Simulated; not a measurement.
# CH5BrInN: inputs that go wrong

Aim: try 4 inputs for CH5BrInN as typed, read how each ends, and find what has to change.

The runs use an electronic-structure code, Gaussian basis; the settings change from run to run.

## 1. The relaxed structure

The structure was relaxed beforehand with PBE0-D4 in a triple-zeta def2 set. In takes a core potential in def2 sets; no spin-orbit term is included.

SMILES `[CH3][In]([NH2])[Br]`, 9 atoms, charge 0, spin multiplicity 1.

Atoms are counted from 1 here; the program's logs count them from 0.

Bond lengths: C1–In2 2.128 Å, C1–H5 1.090 Å, C1–H6 1.090 Å, C1–H7 1.089 Å, In2–N3 2.004 Å, In2–Br4 2.493 Å, N3–H8 1.008 Å, N3–H9 1.009 Å. Angles: In2–C1–H5 108.8°, In2–C1–H6 108.9°, In2–C1–H7 111.0°, H5–C1–H6 108.7°, H5–C1–H7 109.7°, H6–C1–H7 109.7°, C1–In2–N3 132.2°, C1–In2–Br4 118.3°, N3–In2–Br4 109.2°, In2–N3–H8 120.7°, In2–N3–H9 117.7°, H8–N3–H9 110.5°.

## 2. Input 1

File in.yaml:

```yaml
crystal:
  periodic: [false, false, false]
  atoms:
    - {symbol: C, position_ang: [-0.033198, 1.492210, -0.911751]}
    - {symbol: In, position_ang: [-0.372928, -0.323481, 0.144671]}
    - {symbol: N, position_ang: [0.877696, -1.687939, 0.913565]}
    - {symbol: Br, position_ang: [-2.717884, -1.136661, 0.374932]}
    - {symbol: H, position_ang: [-0.484037, 1.411961, -1.900923]}
    - {symbol: H, position_ang: [-0.513249, 2.309786, -0.373735]}
    - {symbol: H, position_ang: [1.033037, 1.693270, -1.008401]}
    - {symbol: H, position_ang: [1.806911, -1.426964, 1.205102]}
    - {symbol: H, position_ang: [0.491951, -2.378580, 1.539441]}
basis:
  gaussian: {orbitals: def2-mTZVPP, fitting: {mean_field: cc-pVTZ-jkfit}, final_grid: {core_spheres: 20, valence_spheres: 16, degree: 47}}
total_charge: 1
magnetization: {spin_polarized: true, initial_magnetization: 1}
hamiltonian: {xc: {name: PBE0}, dispersion: d3bjatm}
output: {forces: true}
```

Command:

```console
$ dft run in.yaml --threads 4 --pin off --events-out ev --progress --plain --max-ram 10444MiB
```

The program printed:

```text
Functional definition: PBE0
  name "PBE0"
  cite "Adamo & Barone, J. Chem. Phys. 110, 6158 (1999) doi:10.1063/1.478522"
  cite "Perdew, Burke & Ernzerhof, Phys. Rev. Lett. 77, 3865 (1996) doi:10.1103/PhysRevLett.77.3865"
  parent pbe
  parameter a = 0.25
  parameter kappa = 0.804
  parameter beta = 0.06672455060314922
  exchange = (1 - a)*pbe_x(kappa = kappa, mu = beta*pi^2/3) + a*exact_x
  correlation = pbe_c(beta = beta)
Error: <dir> the basis set cc-pVTZ-JKFIT has no functions for In
```

Run time: 0.05 s. Hardware: 4 threads of Intel Xeon 6975P-C, shared host.

**Diagnosis.** Refused before any calculation. The fitting set named has no entry for an element of this molecule. Cure: leave the fitting key out, or name a set that covers all elements and suits the basis. The input also asks for charge 1 and multiplicity 2, not those of the species named; set them back first.

## 3. Input 2

File in.yaml:

```yaml
crystal:
  periodic: [true, true, true]
  atoms:
    - {symbol: C, position_ang: [-0.033198, 1.492210, -0.911751]}
    - {symbol: In, position_ang: [-0.372928, -0.323481, 0.144671]}
    - {symbol: N, position_ang: [0.877696, -1.687939, 0.913565]}
    - {symbol: Br, position_ang: [-2.717884, -1.136661, 0.374932]}
    - {symbol: H, position_ang: [-0.484037, 1.411961, -1.900923]}
    - {symbol: H, position_ang: [-0.513249, 2.309786, -0.373735]}
    - {symbol: H, position_ang: [1.033037, 1.693270, -1.008401]}
    - {symbol: H, position_ang: [1.806911, -1.426964, 1.205102]}
    - {symbol: H, position_ang: [0.491951, -2.378580, 1.539441]}
basis:
  gaussian: {orbitals: def2-TZVPP, final_grid: {core_spheres: 5, valence_spheres: 4, degree: 11}}
hamiltonian: {xc: {name: BHLYP}, pseudopotentials: {relativity: none}}
scf: {lower_state_search: off}
```

The command is unchanged.

The program printed:

```text
Error: YAML parse error: error: line 2 column 3: crystal: missing field `lattice` (a structure is typed as `lattice` and `atoms`, a molecule's as `atoms` in Å alone, or read from a run's directory, `checkpoint`)
 --> <input>:2:3
  |
1 | crystal:
2 |   periodic: [true, true, true]
  |   ^ crystal: missing field `lattice` (a structure is typed as `lattice` and `atoms`, a molecule's as `atoms` in Å alone, or read from a run's directory, `checkpoint`)
3 |   atoms:
4 |     - {symbol: C, position_ang: [-0.033198, 1.492210, -0.911751]}
  |
```

Run time: 0.05 s. Hardware: 4 threads of Intel Xeon 6975P-C, shared host.

**Diagnosis.** Refused before any calculation. The molecule is marked periodic without a cell. Cure: set periodic to false, or give a lattice.

## 4. Input 3

File in.yaml:

```yaml
crystal:
  periodic: [false, false, false]
  atoms:
    - {symbol: C, position_ang: [-0.033198, 1.492210, -0.911751]}
    - {symbol: In, position_ang: [-0.372928, -0.323481, 0.144671]}
    - {symbol: N, position_ang: [0.877696, -1.687939, 0.913565]}
    - {symbol: Br, position_ang: [-2.717884, -1.136661, 0.374932]}
    - {symbol: H, position_ang: [-0.484037, 1.411961, -1.900923]}
    - {symbol: H, position_ang: [-0.513249, 2.309786, -0.373735]}
    - {symbol: H, position_ang: [1.033037, 1.693270, -1.008401]}
    - {symbol: H, position_ang: [1.806911, -1.426964, 1.205102]}
    - {symbol: H, position_ang: [0.491951, -2.378580, 1.539441]}
basis:
  gaussian: {orbitals: def2-TZVP, fitting: {mean_field: cc-pVTZ-jkfit}}
total_charge: -2
magnetization: {spin_polarized: true, initial_magnetization: 0}
hamiltonian: {xc: {name: r2SCAN}, dispersion: d4}
output: {forces: true}
```

Launched as before.

The program printed:

```text
Functional definition: r2SCAN
  name "r2SCAN"
  cite "Furness, Kaplan, Ning, Perdew & Sun, J. Phys. Chem. Lett. 11, 8208 (2020) doi:10.1021/acs.jpclett.0c02405"
  cite "Furness, Kaplan, Ning, Perdew & Sun, J. Phys. Chem. Lett. 11, 9248 (2020) doi:10.1021/acs.jpclett.0c03077"
  parent r2scan
  parameter k0 = 0.174
  parameter k1 = 0.065
  parameter a1 = 4.9479
  exchange = r2scan_x(k0 = k0, k1 = k1, a1 = a1)
  correlation = r2scan_c
Error: <dir> the basis set cc-pVTZ-JKFIT has no functions for In
```

It took 0.15 s on 4 threads of Intel Xeon 6975P-C, shared host.

Diagnosis: The program refused the input. The fitting set named has no entry for an element of this molecule. Cure: leave the fitting key out, or name a set that covers all elements and suits the basis. The input also asks for charge -2 and multiplicity 1, not those of the species named; set them back first.

## 5. Input 4

File in.yaml:

```yaml
crystal:
  periodic: [false, false, false]
  atoms:
    - {symbol: C, position_ang: [-0.033198, 1.492210, -0.911751]}
    - {symbol: In, position_ang: [-0.372928, -0.323481, 0.144671]}
    - {symbol: N, position_ang: [0.877696, -1.687939, 0.913565]}
    - {symbol: Br, position_ang: [-2.717884, -1.136661, 0.374932]}
    - {symbol: H, position_ang: [-0.484037, 1.411961, -1.900923]}
    - {symbol: H, position_ang: [-0.513249, 2.309786, -0.373735]}
    - {symbol: H, position_ang: [1.033037, 1.693270, -1.008401]}
    - {symbol: H, position_ang: [1.806911, -1.426964, 1.205102]}
    - {symbol: H, position_ang: [0.491951, -2.378580, 1.539441]}
basis:
  gaussian: {orbitals: STO-3G}
magnetization: {spin_polarized: true, initial_magnetization: 1}
hamiltonian: {xc: {name: wB97X-V}}
```

Launched as before.

The program printed:

```text
Error: a molecule whose nuclei and cores have a total charge of 102 cannot have a net charge of 0 together with 1 unpaired electrons
```

Run time: 0.05 s. Hardware: 4 threads of Intel Xeon 6975P-C, shared host.

What is wrong: Refused before any calculation. The number of unpaired electrons doesn't fit the electron count. To mend it, make charge and initial_magnetization agree: an even electron count takes an even number of unpaired electrons.

## 6. How the tries ended

| input | level | ended | cause | time |
| --- | --- | --- | --- | --- |
| 1 | PBE0/def2-mTZVPP | refused | the fitting set named has no entry for an element of this molecule | 0.05 s |
| 2 | BHLYP/def2-TZVPP | refused | the molecule is marked periodic without a cell | 0.05 s |
| 3 | r2SCAN/def2-TZVP | refused | the fitting set named has no entry for an element of this molecule | 0.15 s |
| 4 | wB97X-V/STO-3G | refused | the number of unpaired electrons doesn't fit the electron count | 0.05 s |

In words: 4 refused. A refusal costs next to no computing time.
